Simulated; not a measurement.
# Si2Mo: one crystal by all-electron and frozen-core methods, part 2 of 2

The same cell of Si2Mo is computed with LAPW, all electrons, frozen-core PAW and datasets made for this crystal, to set the results side by side.

DFT PBE; a database cell (COD). «Crystal datasets» are all-electron PAW datasets made for this crystal. The steps go on from the part before.

### Step 4. Datasets made for this crystal

input.yaml

```yaml
crystal:
  lattice:
    - [-1.6, 1.6, 3.9305]
    - [1.6, -1.6, 3.9305]
    - [1.6, 1.6, -3.9305]
  atoms:
    - { symbol: Si, position: [0.333, 0.333, 0.0] }
    - { symbol: Si, position: [0.667, 0.667, 0.0] }
    - { symbol: Mo, position: [0.0, 0.0, 0.0] }
kpoints:
  mp_grid: { grid: [12, 12, 16] }
  band_path:
    path:
      - [0.0, 0.0, 0.0]
      - [0.0, 0.0, 0.5]
      - [0.25, 0.25, 0.25]
      - [0.0, 0.5, 0.0]
      - [0.0, 0.0, 0.0]
      - [0.5, 0.5, -0.5]
      - [0.2914270847, 0.7085729153, -0.2914270847]
      - [-0.2914270847, 0.2914270847, 0.2914270847]
      - [0.0, 0.0, 0.0]
    npoints: 8
scf:
  occupations: { method: fermi_dirac, width: 0.03 }
hamiltonian:
  xc: pbe
  pseudopotentials: { kind: all_electron, datasets: crystal }
output:
  forces: true
  stress: true
  eigenvalues: true
  efg: { contact_densities: true }
```

On the command line:

```sh
$ dft run input.yaml --threads 1 --pin off --max-ram 6144MiB --backend cpu --events-out ev --progress --plain --runs-dir out
```

The log of the run:

```text
Warning: crystal.symmetry: narrowed to the stabiliser of the k-point mesh — unitary ops 16 → 4; excluded 12 operations that carry a point of the 12×12×16 mesh (shift [0, 0, 0]) off the mesh (the run samples exactly the mesh kpoints.mp_grid names, as under crystal.symmetry.detect: false, and its converged state has the mesh's symmetry, not the crystal's; ε∞, the Born charges and the force constants of a linear response (`dielectric:` by the response, `phonons.method: dfpt`) are averaged over those of the crystal's operations that the state keeps within a tolerance, where `mesh_tensors`, `unaveraged_element` or `gamma_mean_max_change_ev_ang2` stands beside them; a row that `dielectric.field_direction` solves alone is averaged likewise, with nothing beside; a Γ-centred mesh of equal divisions is mapped onto itself by every operation and keeps the whole group, as does a half-shifted one under kpoints.further_shifts: images)
basis.fft_grid_basis auto: the FFT boxes are laid along the combinations [[1, 0, 1], [0, 1, 1], [0, 0, 1]] of the cell's own vectors, 3.200, 3.200 and 4.535 Å long. The dense box has 20×20×27 points. Along the cell's own vectors, as sized, it would have 27×27×27, 1.82 times as many. Of the 16 symmetry operations that the crystal satisfies within crystal.symmetry.tolerance (time reversal apart; of a slab, those that keep its plane) the dense box along the cell's own vectors carries 16, and the one as laid loses 12 of those. basis.fft_grid_basis: typed keeps the cell's own vectors: state it where this run's energies or levels are differenced outside the engine with another run's, or held beside a run that keeps those vectors.
hamiltonian.pseudopotentials.datasets: crystal makes datasets for this crystal and solves the spheres of its atoms anew in each pass: cutoff 300.0 eV, the density's 1200.0 eV; for an error of 0.50 meV an atom under PBE, 1.5 meV for the cell; an energy difference from a run of another recipe may be off by several times the error for the cell, under r2SCAN by more, where some 0.1 meV an atom stays at smaller errors; Si in spheres of 1.238 Å, 4 of its electrons in bands; Mo in spheres of 1.376 Å, 6 of its electrons in bands, 8 on its site; only band paths and densities of states list, in semicore columns, the levels of the semicore shells that are solved separately: 4s of Mo, 4p of Mo
Mo: output.efg is read without spin–orbit coupling, which moves field gradients at and beside such atoms by some per cent and up to a factor of two; PAW files take it under magnetization.noncollinear and magnetization.spin_orbit
Engine: dft
Pseudopotentials: kind: all_electron
Pseudopotential: Si, paw, valence charge 4, recommended cutoff 300 eV (normal), Koelling and Harmon's equation, gaussian nucleus
Pseudopotential: Mo, paw, valence charge 14, recommended cutoff 300 eV (normal), Koelling and Harmon's equation, gaussian nucleus
Functional definition: PBE
  parameter kappa = 0.804
  parameter beta = 0.06672455060314922
  exchange = pbe_x(kappa = kappa, mu = beta*pi^2/3)
  correlation = pbe_c(beta = beta)
Crystal: 3 atoms, lattice volume = 40.248 Å³
Basis set: ecut = 300 eV, 455 PW (Γ), FFT grids on a1+a3, a2+a3, a3, exchange–correlation on 40×40×54 points (8 copies of the dense FFT grid, shifted against one another)
Bands: 11, of which v1, the nominal top of the filled ones, is band 7 counted from 1 (6 counted from 0)
Symmetry: 4 space group operations
k-points: 632 of 2304
Non-local potential: Si, projectors of the file, l = 0: 1, l = 1: 1
Non-local potential: Mo, projectors of the file, l = 0: 1, l = 1: 1, l = 2: 2
PAW form: soft (Blöchl's): semilocal exchange-correlation on the pseudo side does not see the compensation charge
PAW one-centre angular grid: Si, 110 points (default); XC on its mesh's 1967 points in the sphere
PAW one-centre angular grid: Mo, 590 points (default); XC on its mesh's 1883 points in the sphere
Initial density: superposition of atomic densities (neutral atoms: chi_scale 0, normalization atom)
Initial wavefunctions: pseudopotential atomic-orbital guess
Functional: x = pbe(κ = 0.804, μ = 0.2195149727645171), c = pbe(β = 0.06672455060314922)
iter 1 solved again at ethr=2.79e-2 eV; its pass at ethr=1.00e-1 eV (dr2=3.91e0 eV) is discarded
SCF iter   1: F=—  HF=-125964.863413 eV  |F-HF|=—  |Δ(HF+E_count)|=         —  Δρ=9.70e-2  dr2=5.07e0  ethr=2.79e-2  ⟨swp⟩=3.0  Hψ=44446  notcnv=0
preconditioner: auto → Kerker (q_TF=auto, 2.288 Å⁻¹)  [metal: Δε(μ)=0.008 eV  Ē_g=8.062 eV  σ=0.030 eV  W_gap=0.07  n_scr=10 (ndim 8)  ℏωp=21.9 eV  f_vac=0.004  D(μ)=0.42/eV (n_scr^D=0)]
SCF iter   2: F=—  HF=-125964.020778 eV  |F-HF|=—  |Δ(HF+E_count)|=   8.43e-1  Δρ=3.93e-2  dr2=6.68e-1  ethr=2.79e-2  ⟨swp⟩=2.0  Hψ=13933  notcnv=0  defer=1
SCF iter   3: F=—  HF=-125963.903086 eV  |F-HF|=—  |Δ(HF+E_count)|=   1.18e-1  Δρ=1.72e-2  dr2=2.29e-1  ethr=4.77e-3  ⟨swp⟩=3.3  Hψ=19221  notcnv=0  defer=8
SCF iter   4: F=—  HF=-125963.879081 eV  |F-HF|=—  |Δ(HF+E_count)|=   2.40e-2  Δρ=1.28e-2  dr2=1.07e-1  ethr=1.64e-3  ⟨swp⟩=3.1  Hψ=24173  notcnv=0  defer=20
SCF iter   5: F=—  HF=-125963.860891 eV  |F-HF|=—  |Δ(HF+E_count)|=   1.82e-2  Δρ=5.54e-3  dr2=2.16e-2  ethr=7.66e-4  ⟨swp⟩=2.0  Hψ=13931  notcnv=0  defer=23
iter 6 solved again at ethr=2.77e-6 eV; its pass at ethr=1.54e-4 eV (dr2=3.87e-4 eV) is discarded
SCF iter   6: F=—  HF=-125963.858102 eV  |F-HF|=—  |Δ(HF+E_count)|=   2.79e-3  Δρ=8.66e-4  dr2=3.28e-4  ethr=2.77e-6  ⟨swp⟩=2.7  Hψ=35138  notcnv=0  defer=40
eigensolver tolerance schedule: the retry pair's looser diagonalisation over-reported the residual by 0.18 of it (diagonalisation noise at 0.19 of the residual, at the tolerance the schedule requests for it); recorded, not acted on — ethr = c·dr2/N_el stays at c = 1.0e-1
SCF iter   7: F=—  HF=-125963.858014 eV  |F-HF|=—  |Δ(HF+E_count)|=   8.79e-5  Δρ=2.98e-4  dr2=3.44e-5  ethr=2.34e-6  ⟨swp⟩=2.1  Hψ=11543  notcnv=0  defer=27
SCF iter   8: F=—  HF=-125963.858001 eV  |F-HF|=—  |Δ(HF+E_count)|=   1.31e-5  Δρ=8.46e-5  dr2=2.80e-6  ethr=2.46e-7  ⟨swp⟩=3.0  Hψ=12565  notcnv=0  defer=15
SCF iter   9: F=-125963.858000 eV  HF=-125963.858000 eV  |F-HF|=3.66e-8  |Δ(HF+E_count)|=   1.01e-6  Δρ=1.05e-5  dr2=6.00e-8  ethr=2.00e-8  ⟨swp⟩=3.1  Hψ=13651  notcnv=0  defer=14
SCF 1 converged in 9 iterations: F = -125963.858001 eV  dr2 = 6.00e-8
  Residual-converged pass: ⟨swp⟩=5.0  Hψ=22022  notcnv=0  max |occ|·‖R‖ = 6.4e-6 eV (tolerance 6.5e-6 eV)  dr2=7.22e-8  dr2_onsite=1.42e-8  max |Δocc| = 5.0e-8
NSCF: frozen V_eff on 65 k-points
SCF converged after 9 iterations
Free energy (F): -125963.858001 eV
Harris-Foulkes:  -125963.858001 eV  (|F-HF|=3.66e-8)
Internal energy: -125963.857282 eV  (E = F + TS)
E sigma→0 (E₀):  -125963.857642 eV
Entropy (-TS):   -0.000719 eV (-0.240 meV/atom)
Past the cutoff: the bands carry plane waves up to 1.75 times it, of which those up to 1.5 times it add -0.000076 eV an atom, each by itself; the spheres take 0.000040 eV an atom off the energy for waves past 1.75 times it
By the cutoff:   a pressure is off by up to 0.005 GPa (1.2 times the spheres' own share and the shells' term, over an atom's volume, and 0.004 GPa: a bound that held against runs at twice the plane waves)
Past the cutoffs: a stress includes 0.0010 GPa for waves and charges beyond them, in addition to the slope of what the spheres take
In the spheres:  the bands' charges fall short by 1.2e-6 e at most (sound up to 1e-3), those of shells solved beside the bands by 6.6e-6 e (sound up to 5e-4)
Fermi energy:    18.148642 eV
--- Per-component energies (eV) ---
  The terms above E_closure are by the made datasets' own strengths, without shells solved beside the bands.
--- Forces (eV/Å), atoms counted from 1 ---
  atom   1  Si     0.00069856     0.00069856     0.28332440
  atom   2  Si    -0.00069856    -0.00069856    -0.28332440
  atom   3  Mo     0.00000000     0.00000000    -0.00000000
  max |Σ_I F_I| component: 2.50e-29 eV/Å
--- Stress (GPa, compression-positive) ---
        2.664900       0.011350      -0.005666
        0.011350       2.664900      -0.005666
       -0.005666      -0.005666       1.447212
  P = ⅓ Tr σ = 2.2590 GPa (22.590 kbar)
  It holds what live shells' own plane waves past their cutoff add
--- PAW observables at the nuclei: V_zz in 10²¹ V/m², potentials from the cell's mean, atoms counted from 1 ---
  atom   1  Si V_zz =    -1.151926   η = 0.0074   by run symmetry: allowed
            electrostatic potential = -1368.027709 V   contact ρ = 12819.584821 e/Å³
  atom   2  Si V_zz =    -1.151926   η = 0.0074   by run symmetry: allowed
            electrostatic potential = -1368.027709 V   contact ρ = 12819.584821 e/Å³
  atom   3  Mo V_zz =    -5.855919   η = 0.0113   by run symmetry: allowed
            electrostatic potential = -6357.981339 V   contact ρ = 595302.461041 e/Å³
--- Band table (eV; the first three rows and the last of 632) ---
  k-point 0: bands = ["4.6617", "11.7821", "14.6524", "15.1046", "15.4632", "15.4637", "18.5334", "21.1962", "21.2345"]
  k-point 1: bands = ["4.7826", "11.8909", "14.2122", "15.1395", "15.1501", "15.9384", "18.0852", "20.8193", "21.4670"]
  k-point 2: bands = ["5.1387", "12.1878", "13.6324", "14.4281", "15.2489", "16.5166", "17.0580", "20.3758", "21.4840"]
  k-point 631: bands = ["6.4814", "8.1238", "14.6235", "15.8365", "17.5339", "17.5346", "17.5933", "17.5936", "18.6678"]
```

Wall time 62 s (1 thread of Arm Neoverse V1, shared host); peak memory 1.2 GiB.

This run gives: pressure 2.26 GPa; no gap; largest force 0.283 eV/Å; Vzz Si1 -1.2, Mo3 -5.9 (10²¹ V/m²).

```
atom  contact density (e/Å³)
 Si1                12819.58
 Mo3                595302.5
```

### Step 5. Side by side

```
          method  pressure (GPa)  largest force (eV/Å)  Vzz Si1 (10²¹ V/m²)  Vzz Mo3 (10²¹ V/m²)  SCF cycles, all passes
            LAPW            2.26                 0.283                    –                    –                      10
             PAW            2.23                 0.284                -1.17                -5.81                       6
crystal datasets            2.26                 0.283                -1.15                -5.86                       9
```

### Step 6. Outcome

What follows sums up all 2 parts.

| quantity | value |
| --- | --- |
| pressure | LAPW 2.26, PAW 2.23, crystal datasets 2.26 GPa |
| gap (LAPW) | none |
| largest force | LAPW 0.283, PAW 0.284, crystal datasets 0.283 eV/Å |
| Bader charges (PAW) | Si1 -0.07, Mo3 +0.13 e |
| highest ELF (PAW) | 0.78, 0.85 Å from Si |

The pressure of 2.3 GPa pushes the cell to expand, with the atoms held in place. Bands cross the Fermi level: the crystal is a metal at this level. Within 0.3 eV of the Fermi level the largest projected share is Mo 4d (69 %). The projection holds only the free atom's occupied shells (Si 3s, Si 3p, Mo 5s, Mo 4d in this range). The field gradient at Mo3, the largest by crystal datasets, is -5.81 by PAW and -5.86 by crystal datasets (10²¹ V/m²), within 5 %. No spin–orbit coupling: at heavy atoms the gradients can be off by tens of per cent for that reason. PAW lies -0.03 GPa from LAPW in pressure. The forces differ by at most 1 meV/Å in a component, on a largest force of 0.283 eV/Å. LAPW took about 3 times as long as PAW (3.4 min against 65 s, on a shared host and with the outputs that each input asks for). The k mesh doesn't keep the crystal's whole symmetry, which leaves small spurious terms.
